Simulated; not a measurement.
# K: stiffness from strained cells, part 2 of 2

Aim: the elastic tensor from the stress of slightly strained cells, and the moduli that follow. Runs: cell and atoms relaxed (PAW); reference run (PAW and LAPW).

DFT r²SCAN. The steps go on from the part before.

**5. Reference run, LAPW**

This is K in the fcc structure; at room conditions it is bcc.

input.yaml

```yaml
crystal:
  lattice:
    - [0.0, 3.37870068472, 3.37870068472]
    - [3.37870068472, 0.0, 3.37870068472]
    - [3.37870068472, 3.37870068472, 0.0]
  atoms:
    - { symbol: K, position: [0.0, 0.0, 0.0] }
kpoints:
  mp_grid: { grid: [18, 18, 18] }
scf:
  occupations: { method: fermi_dirac, width: 0.08 }
hamiltonian:
  xc: r2scan
  pseudopotentials: { kind: all_electron, lapw: { basis_error: 0.001 } }
elastic:
  mode: relaxed_ion
  stencil: two_point
  amplitude: 0.008
```

Command:

```bash
$ dft run input.yaml --threads 1 --pin off --max-ram 2560MiB --backend cpu --events-out ev --progress --plain --runs-dir out
```

Standard output, cut to the lines that bear on the results:

```text
LAPW: plane waves up to 3.739 Å⁻¹, error target 1.0e-3 eV per atom; small_component_spin mean_spin; K in spheres of 2.317 Å, 9 of its electrons in bands, Dirac shells [] (how accurate: hamiltonian.pseudopotentials.lapw.basis_error, Limitations)
[...]
Pseudopotentials: kind: all_electron
Pseudopotential: K, LAPW, valence charge 9, lapw/all_electron/scalar/gaussian/K, Koelling and Harmon's equation, gaussian nucleus
Functional definition: r2SCAN
[...]
Crystal: 1 atoms, lattice volume = 77.140 Å³
Basis set: ecut = 53.274732148155834 eV, 65 PW (Γ), exchange–correlation at level 3
Bands: 9, of which v1, the nominal top of the filled ones, is band 5 counted from 1 (4 counted from 0)
Symmetry: 48 space group operations
Space group: Fm-3m (ITA 225), of the structure as read, at distance tolerance 4.3e-5 Å
k-points: 195 of 5832
[...]
  where every solve meets its electron count the energy-path curvature estimates C_jj along a normal strain and C_jj − ¼(σ⁰_aa + σ⁰_bb) along a shear (ab), closely only under elastic.basis: deformed
  strain η (Voigt 11):  stress-route row diagonal C_11 = 3.77 GPa, energy-path curvature d²(F+E_count)/dδ²/Ω₀ = 3.77 GPa
         δ    σ_11 (GPa)             F (eV)   n_scf  n_hpsi   n_pw
    -8.000e-3      -0.0191      -16389.7012364       8  171636     74   relax 0 steps, max|allowed force component| 0.00e0 eV/Å
     8.000e-3       0.0413      -16389.7011496       8  170583     74   relax 0 steps, max|allowed force component| 0.00e0 eV/Å
  strain η (Voigt 23):  stress-route row diagonal C_44 = 2.63 GPa, energy-path curvature d²(F+E_count)/dδ²/Ω₀ = 2.62 GPa
         δ    σ_23 (GPa)             F (eV)   n_scf  n_hpsi   n_pw
    -8.000e-3      -0.0210      -16389.7012106       8  307569     74   relax 0 steps, max|allowed force component| 0.00e0 eV/Å
     8.000e-3       0.0210      -16389.7012106       8  307700     74   relax 0 steps, max|allowed force component| 0.00e0 eV/Å
```

Wall time 1.8 min (1 thread of Arm Neoverse V1, shared host); peak memory 0.45 GiB.

C in GPa (Voigt order xx, yy, zz, yz, xz, xy):

```
3.8 3.2 3.2 0.0 0.0 0.0
3.2 3.8 3.2 0.0 0.0 0.0
3.2 3.2 3.8 0.0 0.0 0.0
0.0 0.0 0.0 2.6 0.0 0.0
0.0 0.0 0.0 0.0 2.6 0.0
0.0 0.0 0.0 0.0 0.0 2.6
```

**6. Side by side**

```
               run  C11  C12  C44    K    G    E  Poisson ratio
 ions relaxed, PAW  3.8  3.2  2.6  3.4  1.1  3.1          0.348
ions relaxed, LAPW  3.8  3.2  2.6  3.4  1.2  3.1          0.346
```

Constants and moduli in GPa; K, G and E are Hill averages.

**7. Outcome**

This closing draws on all 2 parts.

```
                           quantity        value
                          C11 (PAW)        4 GPa
                          C12 (PAW)        3 GPa
                          C44 (PAW)        3 GPa
    bulk, shear and Young's modulus  3, 1, 3 GPa
Debye temperature from sound speeds         84 K
         universal anisotropy index         8.85
```

In words: All eigenvalues are positive, so the crystal is mechanically stable; by PAW K = 3 and G = 1 GPa, K/G = 2.95, on the ductile side of Pugh's rough line at 1.75, which was drawn for metals. Young's modulus runs from 1 to 6 GPa with direction. Cautions: frozen-core PAW files fitted under PBE, their cores solved anew for the functional of the run; responses of metals move with mesh and smearing.
